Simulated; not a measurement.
# C: a line through an energy map, part 2 of 2

One line of a two-coordinate grid on C (P6_3/mmc, No. 194; 4 atoms in the cell): c/a of the conventional cell is varied, at volume per atom = 6.166 Å³.

DFT PBE, scalar-relativistic, plane waves, PAW.

## (6) Grid point (6.166 Å³, 1.664)

A COD entry behind a cell of this session may itself be a prediction, so a difference from it is no test against experiment.

input.yaml

```yaml
crystal:
  lattice:
    - [2.5768927026, 0.0, 0.0]
    - [-1.2884463513, 2.2316545432, 0.0]
    - [0.0, 0.0, 4.2888435951]
  atoms:
    - { symbol: C, position: [0.3333333333, 0.6666666667, 0.0627322709] }
    - { symbol: C, position: [0.6666666667, 0.3333333333, 0.5627322709] }
    - { symbol: C, position: [0.3333333333, 0.6666666667, 0.4372677291] }
    - { symbol: C, position: [0.6666666667, 0.3333333333, 0.9372677291] }
basis:
  ecutwfc: 520.0
kpoints:
  mp_grid: { grid: [12, 12, 6] }
hamiltonian:
  xc: pbe
scf:
  occupations: { method: gaussian, width: 0.05 }
output:
  forces: true
  stress: true
  eigenvalues: true
  write_density: true
  write_potential: true
  elf: true
  volumetric_format: npy
relax:
  adjacent_minimum: "off"
  f_tol: 0.01
  max_steps: 30
```

Started as:

```bash
> dft run input.yaml --threads 1 --pin off --max-ram 2048MiB --backend cpu --events-out ev --progress --plain --runs-dir out
```

Standard output:

```text
Warning: output.stress: scf.convergence.dr2_threshold = 1e-7 eV (the SCF's general default) is looser than the 4e-10 eV advised for a printed stress (1e-10 eV for each atom of the cell: 4). What an SCF threshold leaves in a stress goes as its square root, and in the free energy as the threshold itself, and one threshold admits the most on a small cell: of the crystals measured, under no hybrid functional and no lock of the moments, on runs that ended without the residual-converged pass, on stresses that held no estimate of that error, the worst erred by over 100 MPa in a component at 1e-7 eV an atom and by under 5 at 1e-10. Every solve of this run answers to scf.convergence.dr2_threshold, and the tensor of one is reported: a single SCF on the reported geometry and on this run's grids (its basis.xc_grid and basis.ecutrho_ratio typed), with scf.convergence.dr2_threshold at 4e-10 eV or tighter, prints it and tightens no other solve. Else set scf.convergence.dr2_threshold to 4e-10 eV or tighter. The threshold is an SCF's pass mark: one that does not reach it within its budget of iterations ends unconverged, or closes short of it on a stop that the run arms, and scf.convergence.dr2_threshold's page says what that costs each kind of run
Warning: RAYON_NUM_THREADS=1 ignored (pool sized by the plan → 1); use --threads N
Engine: dft, x86_64-unknown-linux-gnu
Pseudopotentials: kind: paw
Pseudopotential: C, paw, valence charge 4, recommended cutoff 420 eV (normal), C.paw
Functional definition: PBE
  parameter kappa = 0.804
  parameter beta = 0.06672455060314922
  exchange = pbe_x(kappa = kappa, mu = beta*pi^2/3)
  correlation = pbe_c(beta = beta)
Crystal: 4 atoms, lattice volume = 24.664 Å³
Basis set: ecut = 520 eV, 663 PW (Γ), exchange–correlation on 40×40×64 points (8 copies of the dense FFT grid, shifted against one another)
Bands: 12, of which v1, the nominal top of the filled ones, is band 8 counted from 1 (7 counted from 0)
Symmetry: 24 space group operations
Space group: P63/mmc (ITA 194), of the structure as read, at distance tolerance 2.9e-5 Å
k-points: 76 of 864
Non-local potential: C, projectors of the file, l = 0: 2, l = 1: 2, l = 2: 1
PAW form: soft (Blöchl's): semilocal exchange-correlation on the pseudo side does not see the compensation charge
PAW one-centre angular grid: C, 110 points (default); XC on 64 Gauss nodes
Initial density: superposition of atomic densities (neutral atoms: chi_scale 0, normalization atom), corrected by the library's trained network
Initial wavefunctions: pseudopotential atomic-orbital guess
Functional: x = pbe(κ = 0.804, μ = 0.2195149727645171), c = pbe(β = 0.06672455060314922)
SCF iter   1: F=—  HF=-1002.970834 eV  |F-HF|=—  |Δ(HF+E_count)|=         —  Δρ=2.51e-3  dr2=5.67e-4  ethr=1.77e-3  ⟨swp⟩=5.5  Hψ=5219  notcnv=0
preconditioner: auto → none  [insulator: Δε(μ)=3.598 eV  Ē_g=15.995 eV  σ=0.050 eV  W_gap=1.00  n_scr=2 (ndim 8)  ℏωp=29.9 eV  f_vac=0.000  D(μ)=0.00/eV (n_scr^D=0)  ε∞_Penn≈4.5]
SCF iter   2: F=—  HF=-1002.970899 eV  |F-HF|=—  |Δ(HF+E_count)|=   6.59e-5  Δρ=1.22e-3  dr2=1.14e-4  ethr=3.54e-6  ⟨swp⟩=2.1  Hψ=1921  notcnv=0
SCF iter   3: F=—  HF=-1002.971032 eV  |F-HF|=—  |Δ(HF+E_count)|=   1.33e-4  Δρ=1.24e-4  dr2=1.32e-6  ethr=7.15e-7  ⟨swp⟩=2.4  Hψ=1522  notcnv=0
iter 4 did not close the SCF: its close was put off for the readings that it lacked (scf_convergence_deferred on its scf_iter line)
SCF iter   4: F=-1002.971034 eV  HF=-1002.971034 eV  |F-HF|=4.29e-9  |Δ(HF+E_count)|=   1.07e-6  Δρ=1.67e-5  dr2=5.54e-8  ethr=8.27e-9  ⟨swp⟩=2.1  Hψ=1495  notcnv=0
iter 5 did not close the SCF: its close was put off for the readings that it lacked (scf_convergence_deferred on its scf_iter line)
SCF iter   5: F=-1002.971034 eV  HF=-1002.971034 eV  |F-HF|=7.64e-10  |Δ(HF+E_count)|=   3.51e-9  Δρ=2.59e-6  dr2=1.24e-9  ethr=3.46e-10  ⟨swp⟩=2.8  Hψ=1587  notcnv=0
SCF iter   6: F=-1002.971034 eV  HF=-1002.971034 eV  |F-HF|=3.18e-12  |Δ(HF+E_count)|=  9.58e-10  Δρ=2.55e-7  dr2=7.63e-12  ethr=7.75e-12  ⟨swp⟩=5.0  Hψ=4706  notcnv=0
SCF 1 converged in 6 iterations: F = -1002.971034 eV  dr2 = 7.63e-12
relax step   1: F+E_penalty+E_count = -1002.97103352 eV  Δ(F+E_penalty+E_count) = +0.000e0 eV  max|allowed force component| = 8.363e-2 eV/Å  Δτ_max = 0.0000 Å  (6 SCF iters, dr2 threshold 2.50e-6 eV, accepted)
Initial density: handed on by an earlier stage of this run
Initial wavefunctions: those handed on with the density
iter 1 solved again at ethr=2.98e-8 eV; its pass at ethr=3.10e-3 eV (dr2=4.76e-6 eV) is discarded
SCF iter   1: F=—  HF=-1002.971167 eV  |F-HF|=—  |Δ(HF+E_count)|=         —  Δρ=2.09e-4  dr2=4.85e-6  ethr=2.98e-8  ⟨swp⟩=1.5  Hψ=3714  notcnv=0
preconditioner: auto → none  [insulator: Δε(μ)=3.619 eV  Ē_g=15.995 eV  σ=0.050 eV  W_gap=1.00  n_scr=2 (ndim 8)  ℏωp=29.9 eV  f_vac=0.000  D(μ)=0.00/eV (n_scr^D=0)  ε∞_Penn≈4.5]
SCF iter   2: F=—  HF=-1002.971205 eV  |F-HF|=—  |Δ(HF+E_count)|=   3.82e-5  Δρ=9.01e-5  dr2=7.35e-7  ethr=2.98e-8  ⟨swp⟩=2.0  Hψ=1410  notcnv=0
SCF iter   3: F=-1002.971205 eV  HF=-1002.971205 eV  |F-HF|=3.50e-9  |Δ(HF+E_count)|=   2.90e-8  Δρ=1.05e-5  dr2=8.92e-9  ethr=2.73e-9  ⟨swp⟩=9.5  Hψ=6316  notcnv=0
SCF 2 converged in 3 iterations: F = -1002.971205 eV  dr2 = 8.92e-9
relax step   2: F+E_penalty+E_count = -1002.97120526 eV  Δ(F+E_penalty+E_count) = -1.717e-4 eV  max|allowed force component| = 4.229e-2 eV/Å  Δτ_max = 0.0007 Å  (3 SCF iters, dr2 threshold 4.37e-7 eV, accepted)
SCF iter   1: F=—  HF=-1002.971228 eV  |F-HF|=—  |Δ(HF+E_count)|=         —  Δρ=2.22e-4  dr2=5.26e-6  ethr=3.18e-7  ⟨swp⟩=2.0  Hψ=2726  notcnv=0
preconditioner: auto → none  [insulator: Δε(μ)=3.647 eV  Ē_g=15.994 eV  σ=0.050 eV  W_gap=1.00  n_scr=2 (ndim 8)  ℏωp=29.9 eV  f_vac=0.000  D(μ)=0.00/eV (n_scr^D=0)  ε∞_Penn≈4.5]
SCF iter   2: F=—  HF=-1002.971265 eV  |F-HF|=—  |Δ(HF+E_count)|=   3.68e-5  Δρ=9.65e-5  dr2=8.14e-7  ethr=3.29e-8  ⟨swp⟩=1.0  Hψ=1526  notcnv=0
SCF iter   3: F=-1002.971265 eV  HF=-1002.971265 eV  |F-HF|=4.18e-9  |Δ(HF+E_count)|=   3.67e-9  Δρ=1.12e-5  dr2=9.85e-9  ethr=6.98e-10  ⟨swp⟩=6.6  Hψ=5628  notcnv=0
SCF 3 converged in 3 iterations: F = -1002.971265 eV  dr2 = 9.85e-9
relax step   3: F+E_penalty+E_count = -1002.97126467 eV  Δ(F+E_penalty+E_count) = -5.941e-5 eV  max|allowed force component| = 1.870e-4 eV/Å  Δτ_max = 0.0007 Å  (3 SCF iters, dr2 threshold 1.12e-7 eV, accepted)
iter 1 solved again at ethr=5.76e-11 eV; its pass at ethr=3.10e-3 eV (dr2=9.22e-9 eV) is discarded
SCF iter   1: F=—  HF=-1002.971227 eV  |F-HF|=—  |Δ(HF+E_count)|=         —  Δρ=1.08e-5  dr2=9.20e-9  ethr=5.76e-11  ⟨swp⟩=1.0  Hψ=3648  notcnv=0
preconditioner: auto → none  [insulator: Δε(μ)=3.646 eV  Ē_g=15.994 eV  σ=0.050 eV  W_gap=1.00  n_scr=2 (ndim 8)  ℏωp=29.9 eV  f_vac=0.000  D(μ)=0.00/eV (n_scr^D=0)  ε∞_Penn≈4.5]
SCF iter   2: F=-1002.971265 eV  HF=-1002.971265 eV  |F-HF|=1.34e-9  |Δ(HF+E_count)|=   3.79e-5  Δρ=5.96e-6  dr2=2.69e-9  ethr=5.75e-11  ⟨swp⟩=7.9  Hψ=5294  notcnv=0
SCF 4 converged in 2 iterations: F = -1002.971265 eV  dr2 = 2.69e-9
relax step   4: F+E_penalty+E_count = -1002.97126467 eV  Δ(F+E_penalty+E_count) = -1.608e-10 eV  max|allowed force component| = 2.143e-4 eV/Å  Δτ_max = 0.0000 Å  (2 SCF iters, accepted)
SCF converged after 2 iterations
Free energy (F): -1002.971265 eV
Harris-Foulkes:  -1002.971265 eV  (|F-HF|=1.34e-9)
Internal energy: -1002.971265 eV  (E = F + TS)
E sigma→0 (E₀):  -1002.971265 eV
Fermi energy:    13.904008 eV
--- Per-component energies (eV) ---
  E_band       = 54.039448
  E_kinetic    = 357.873551
  E_local      = -258.980679  (includes V_loc(G=0)·N_el)
  E_nonlocal   = 105.120918
  E_hartree    = 56.806166
  E_xc         = -191.922430
  E_vxc        = -238.047236  (∫ρ·V_xc dr)
  E_paw        = -395.991854  (= ΣΔE_a)
  E_vpaw       = -25.539468  (= ΣTr[D̂ρ^β])
  E_aug_tail   = 0.000018  (compensation charges beyond the density's cutoff)
  E_ewald      = -675.876955
  E_smearing   = -0.000000  (= −TS)
  E_closure    = -0.000000  (closes the sum)
  Σ components = -1002.971265   (vs F -1002.971265, Δ=0.00e0)
--- Forces (eV/Å), atoms counted from 1 ---
  atom   1  C      0.00000000     0.00000000    -0.00021428
  atom   2  C      0.00000000    -0.00000000    -0.00021428
  atom   3  C      0.00000000     0.00000000     0.00021428
  atom   4  C      0.00000000    -0.00000000     0.00021428
  max |Σ_I F_I| component: 2.13e-16 eV/Å
--- Stress (GPa, compression-positive) ---
      -28.831409       0.000000       0.000000
        0.000000     -28.831409      -0.000000
        0.000000      -0.000000     -29.078534
  P = ⅓ Tr σ = -28.9138 GPa (-289.138 kbar)
--- Band table (eV; the first three rows and the last of 76) ---
  k-point 0: bands = ["-8.5523", "-3.4348", "-0.6232", "9.2626", "9.2626", "11.7311", "12.0809", "12.0809", "16.9579", "16.9579", "17.2006", "19.2248"]
  k-point 1: bands = ["-8.3753", "-4.3876", "0.6311", "9.3985", "9.3985", "10.5833", "11.7911", "11.7911", "17.2819", "17.2819", "17.8160", "19.2322"]
  k-point 2: bands = ["-7.8468", "-5.7908", "2.9219", "8.1952", "9.7928", "9.7928", "11.1282", "11.1282", "18.0705", "18.0705", "18.6716", "19.2262"]
  k-point 75: bands = ["-0.9743", "-0.9743", "0.2644", "0.2644", "3.3842", "3.3842", "8.1610", "8.1610", "18.9265", "18.9265", "20.9832", "20.9832"]
--- Relaxed structure (4 steps of the walk, 4 accepted, 0 SCFs on fresh bases) ---
  F+E_penalty+E_count = -1002.97126467 eV   max|allowed force component| = 2.143e-4 eV/Å
  atoms:
    - { symbol: C, position: [0.3333333333333333, 0.6666666666666666, 0.06241047433736398] }
    - { symbol: C, position: [0.6666666666666666, 0.3333333333333333, 0.562410474337364] }
    - { symbol: C, position: [0.3333333333333333, 0.6666666666666666, 0.4375895256626359] }
    - { symbol: C, position: [0.6666666666666666, 0.3333333333333333, 0.9375895256626359] }
```

Wall time 8.1 s (1 thread of Intel Xeon Platinum 8175M at 2.50GHz (Skylake/Cascade Lake), shared host); peak memory 0.38 GiB.

The steps of the relaxation:

| step | E - E(step 1) (eV/cell) | largest force component (eV/Å) |
| --- | --- | --- |
| 1 | 0.0000 | 0.0836 |
| 2 | -0.0002 | 0.0423 |
| 3 | -0.0002 | 0.0002 |
| 4 | -0.0002 | 0.0002 |

Step 1 is the start.

Density in a lattice plane of the grid's cell (edges 2.58 and 4.29 Å, at 0.333 of the third edge), which holds C.

Values in e/Å³, 12 rows by 8 columns:
```
0.67 0.45 0.49 0.84 1.45 1.74 1.69 1.25
0.37 0.22 0.25 0.50 1.07 1.62 1.46 0.85
0.27 0.14 0.17 0.37 0.85 1.36 1.21 0.66
0.37 0.22 0.25 0.50 1.07 1.62 1.46 0.85
0.67 0.45 0.49 0.84 1.45 1.74 1.69 1.25
0.88 0.71 0.74 1.02 1.50 1.69 1.66 1.33
0.67 0.65 0.66 0.70 0.81 0.88 0.86 0.75
0.37 0.43 0.43 0.36 0.31 0.30 0.30 0.32
0.27 0.34 0.33 0.25 0.18 0.15 0.15 0.19
0.37 0.43 0.43 0.36 0.31 0.30 0.30 0.32
0.67 0.65 0.66 0.70 0.81 0.88 0.86 0.75
0.88 0.71 0.74 1.02 1.50 1.69 1.66 1.33
```
Columns run along the first of these edges and rows up along the second, over one cell in 8 and 12 even steps from the bottom left corner. Atoms in the plane (fractional): C at (0.67, 0.56), C at (0.67, 0.94).

ELF in the same plane.

Values, 12 rows by 8 columns:
```
0.66 0.44 0.50 0.70 0.51 0.08 0.19 0.63
0.36 0.15 0.20 0.47 0.66 0.69 0.69 0.62
0.23 0.06 0.09 0.38 0.77 0.92 0.90 0.66
0.36 0.15 0.20 0.47 0.66 0.69 0.69 0.62
0.66 0.44 0.50 0.70 0.51 0.08 0.19 0.63
0.79 0.61 0.66 0.82 0.68 0.26 0.39 0.78
0.66 0.53 0.56 0.68 0.66 0.53 0.57 0.68
0.36 0.43 0.41 0.34 0.26 0.22 0.22 0.28
0.23 0.39 0.36 0.19 0.08 0.04 0.05 0.09
0.36 0.43 0.41 0.34 0.26 0.22 0.22 0.28
0.66 0.53 0.56 0.68 0.66 0.53 0.57 0.68
0.79 0.61 0.66 0.82 0.68 0.26 0.39 0.78
```
Columns run along the first of these edges and rows up along the second, over one cell in 8 and 12 even steps from the bottom left corner. Atoms in the plane (fractional): C at (0.67, 0.56), C at (0.67, 0.94).

Both are smooth fields of the valence electrons: close to the nuclei they are not physical.

The highest ELF values outside the cores: 0.94 on the C–C line, 0.8 Å from C.

On the map this point reads 44 meV/atom.

## (7) Grid point (6.166 Å³, 1.768)

Edit input.yaml of step 6 so:

```diff
@@ -2,5 +2,5 @@
   lattice:
-    - [2.5768927026, 0.0, 0.0]
-    - [-1.2884463513, 2.2316545432, 0.0]
-    - [0.0, 0.0, 4.2888435951]
+    - [2.5253260454, 0.0, 0.0]
+    - [-1.2626630227, 2.1869965081, 0.0]
+    - [0.0, 0.0, 4.4657865787]
   atoms:
@@ -22,6 +22,2 @@
   eigenvalues: true
-  write_density: true
-  write_potential: true
-  elf: true
-  volumetric_format: npy
 relax:
```

Started as:

```bash
> dft run input.yaml --threads 1 --pin off --max-ram 2048MiB --backend cpu --events-out ev --progress --plain --runs-dir out
```

Standard output, cut to the lines that bear on the results:

```text
Warning: output.stress: scf.convergence.dr2_threshold = 1e-7 eV (the SCF's general default) is looser than the 4e-10 eV advised for a printed stress (1e-10 eV for each atom of the cell: 4). What an SCF threshold leaves in a stress goes as its square root, and in the free energy as the [...]
Warning: RAYON_NUM_THREADS=1 ignored (pool sized by the plan → 1); use --threads N
[...]
[... 3 set-up lines as earlier in the session ...]
[...]
Crystal: 4 atoms, lattice volume = 24.664 Å³
Basis set: ecut = 520 eV, 677 PW (Γ), exchange–correlation on 40×40×72 points (8 copies of the dense FFT grid, shifted against one another)
Bands: 12, of which v1, the nominal top of the filled ones, is band 8 counted from 1 (7 counted from 0)
[... 2 set-up lines as earlier in the session ...]
k-points: 76 of 864
[...]
--- Forces (eV/Å), atoms counted from 1 ---
  atom   1  C     -0.00000000    -0.00000000    -0.00644462
  atom   2  C     -0.00000000    -0.00000000    -0.00644462
  atom   3  C      0.00000000    -0.00000000     0.00644462
  atom   4  C      0.00000000    -0.00000000     0.00644462
[...]
--- Stress (GPa, compression-positive) ---
       -7.096315       0.000000       0.000000
        0.000000      -7.096315       0.000000
        0.000000       0.000000     -64.701393
  P = ⅓ Tr σ = -26.2980 GPa (-262.980 kbar)
--- Band table (eV; the first three rows and the last of 76) ---
  k-point 0: bands = ["-8.5919", "-4.2949", "-0.4516", "9.7348", "9.7348", "11.8687", "11.9233", "11.9233", "15.3367", "17.6862", "17.6862", "20.6280"]
[...]
--- Relaxed structure (4 steps of the walk, 4 accepted, 0 SCFs on fresh bases) ---
  F+E_penalty+E_count = -1002.78548540 eV   max|allowed force component| = 6.445e-3 eV/Å
  atoms:
    - { symbol: C, position: [0.3333333333333333, 0.6666666666666666, 0.060714236354518676] }
    - { symbol: C, position: [0.6666666666666665, 0.3333333333333333, 0.5607142363545186] }
    - { symbol: C, position: [0.3333333333333333, 0.6666666666666666, 0.4392857636454813] }
    - { symbol: C, position: [0.6666666666666665, 0.3333333333333333, 0.9392857636454811] }
```

Wall time 9 s (1 thread of Intel Xeon Platinum 8175M at 2.50GHz (Skylake/Cascade Lake), shared host); peak memory 0.38 GiB.

Relaxation path:

```
step  E - E(step 1) (eV/cell)  largest force component (eV/Å)
   1                   0.0000                          0.4542
   2                  -0.0056                          0.2540
   3                  -0.0082                          0.0064
   4                  -0.0082                          0.0064
```

Step 1 is the start.

Energy on the map's scale: 90 meV/atom.

## (8) Grid point (6.166 Å³, 1.879)

Edit input.yaml of step 7 so:

```diff
@@ -2,5 +2,5 @@
   lattice:
-    - [2.5253260454, 0.0, 0.0]
-    - [-1.2626630227, 2.1869965081, 0.0]
-    - [0.0, 0.0, 4.4657865787]
+    - [2.4747729855, 0.0, 0.0]
+    - [-1.2373864928, 2.1432162741, 0.0]
+    - [0.0, 0.0, 4.6500984398]
   atoms:
```

Started as:

```bash
> dft run input.yaml --threads 1 --pin off --max-ram 2048MiB --backend cpu --events-out ev --progress --plain --runs-dir out
```

Standard output, cut to the lines that bear on the results:

```text
[...]
relax step   5: F+E_penalty+E_count = -1002.28406691 eV  Δ(F+E_penalty+E_count) = -8.405e-6 eV  max|allowed force component| = 8.662e-5 eV/Å  Δτ_max = 0.0003 Å  (7 SCF iters, accepted)
SCF converged after 7 iterations
Free energy (F): -1002.284067 eV
[...]
E sigma→0 (E₀):  -1002.284067 eV
Fermi energy:    12.701746 eV
[...]
--- Forces (eV/Å), atoms counted from 1 ---
  atom   1  C     -0.00000000    -0.00000000     0.00008662
  atom   2  C      0.00000000     0.00000000     0.00008662
  atom   3  C     -0.00000000    -0.00000000    -0.00008662
  atom   4  C      0.00000000     0.00000000    -0.00008662
[...]
--- Stress (GPa, compression-positive) ---
       16.564112       0.000000      -0.000000
        0.000000      16.564112       0.000000
       -0.000000       0.000000     -83.996214
  P = ⅓ Tr σ = -16.9560 GPa (-169.560 kbar)
--- Band table (eV; the first three rows and the last of 76) ---
  k-point 0: bands = ["-8.7205", "-5.2130", "-0.2094", "10.0589", "10.0589", "11.6450", "11.6450", "12.1554", "13.2481", "18.4773", "18.4773", "21.1038"]
[...]
--- Relaxed structure (5 steps of the walk, 5 accepted, 0 SCFs on fresh bases) ---
  F+E_penalty+E_count = -1002.28406691 eV   max|allowed force component| = 8.662e-5 eV/Å
  atoms:
    - { symbol: C, position: [0.3333333333333333, 0.6666666666666666, 0.056696524869269085] }
    - { symbol: C, position: [0.6666666666666665, 0.33333333333333326, 0.556696524869269] }
    - { symbol: C, position: [0.3333333333333333, 0.6666666666666666, 0.443303475130731] }
    - { symbol: C, position: [0.6666666666666665, 0.33333333333333326, 0.943303475130731] }
```

It took 12 s on 1 thread of Intel Xeon Platinum 8175M at 2.50GHz (Skylake/Cascade Lake), shared host; peak memory 0.38 GiB.

On the map this point reads 216 meV/atom.

## (9) The run at (6.166 Å³, 1.996)

Edit input.yaml of step 8 so:

```diff
@@ -2,5 +2,5 @@
   lattice:
-    - [2.4747729855, 0.0, 0.0]
-    - [-1.2373864928, 2.1432162741, 0.0]
-    - [0.0, 0.0, 4.6500984398]
+    - [2.4252388792, 0.0, 0.0]
+    - [-1.2126194396, 2.1003184796, 0.0]
+    - [0.0, 0.0, 4.8419894223]
   atoms:
```

Started as:

```bash
> dft run input.yaml --threads 1 --pin off --max-ram 2048MiB --backend cpu --events-out ev --progress --plain --runs-dir out
```

Standard output, cut to the lines that bear on the results:

```text
[...]
relax step  13: F+E_penalty+E_count = -1001.87316891 eV  Δ(F+E_penalty+E_count) = -1.788e-5 eV  max|allowed force component| = 1.692e-3 eV/Å  Δτ_max = 0.0012 Å  (6 SCF iters, accepted)
SCF converged after 6 iterations
Free energy (F): -1001.873169 eV
[...]
E sigma→0 (E₀):  -1001.873140 eV
Entropy (-TS):   -0.000059 eV (-0.015 meV/atom)
Fermi energy:    12.387291 eV
[...]
--- Forces (eV/Å), atoms counted from 1 ---
  atom   1  C     -0.00000000    -0.00000000    -0.00169188
  atom   2  C     -0.00000000     0.00000000    -0.00169188
  atom   3  C     -0.00000000    -0.00000000     0.00169188
  atom   4  C     -0.00000000     0.00000000     0.00169188
[...]
--- Stress (GPa, compression-positive) ---
       32.758694       0.000000       0.000000
        0.000000      32.758694       0.000000
        0.000000       0.000000      52.426675
  P = ⅓ Tr σ = 39.3147 GPa (393.147 kbar)
--- Band table (eV; the first three rows and the last of 76) ---
  k-point 0: bands = ["-9.3477", "-6.8987", "0.6205", "8.6623", "8.6623", "8.8218", "9.2964", "9.2964", "18.7869", "19.8409", "19.8409", "20.9883"]
[...]
--- Relaxed structure (13 steps of the walk, 13 accepted, 0 SCFs on fresh bases) ---
  F+E_penalty+E_count = -1001.87316891 eV   max|allowed force component| = 1.692e-3 eV/Å
  atoms:
    - { symbol: C, position: [0.3333333333333333, 0.6666666666666666, 0.015281620889450741] }
    - { symbol: C, position: [0.6666666666666666, 0.3333333333333333, 0.5152816208894506] }
    - { symbol: C, position: [0.3333333333333333, 0.6666666666666666, 0.48471837911054944] }
    - { symbol: C, position: [0.6666666666666666, 0.3333333333333333, 0.9847183791105495] }
```

Run time: 28 s. Hardware: 1 thread of Intel Xeon Platinum 8175M at 2.50GHz (Skylake/Cascade Lake), shared host; peak memory 0.38 GiB.

Energy on the map's scale: 318 meV/atom.

## (10) Results

The summary covers parts 1 to 2.

| c/a of the conventional cell | step | energy (meV/atom) | slope (meV/atom per unit) | pressure (GPa) | band gap on the k-mesh (eV) |
| --- | --- | --- | --- | --- | --- |
| 1.387 | 3 | 530 | −3988 | −11 | 1.48 |
| 1.474 | 4 | 254 | −2424 | −21 | 2.49 |
| 1.566 | 5 | 94 | −1088 | −27 | 3.42 |
| 1.664 | 6 | 44 | 4 | −29 | 3.65 |
| 1.768 | 7 | 90 | 836 | −26 | 3.41 |
| 1.879 | 8 | 216 | 1373 | −17 | 1.09 |
| 1.996 | 9 | 318 | −253 | 39 | 0.15 |

Energies count from the relaxed crystal. Slopes come from the forces (and the stress, where the cell changes), not from differences of energies.

What this shows: Along the line the energy is lowest at 1.664, 44 meV/atom from the zero. Energies and slopes round the minimum, fitted together, put the minimum at 1.6639, with a curvature of about 9600 meV/atom per (unit)². The highest point computed, at 1.387, lies 486 meV/atom above the lowest. This is one cut through a surface in two coordinates; the map's lowest point lies off it. The gap on the mesh closes on part of the grid.

These are semilocal Kohn-Sham gaps, which aren't the measured quantity. Such gaps usually fall short of the measured ones.
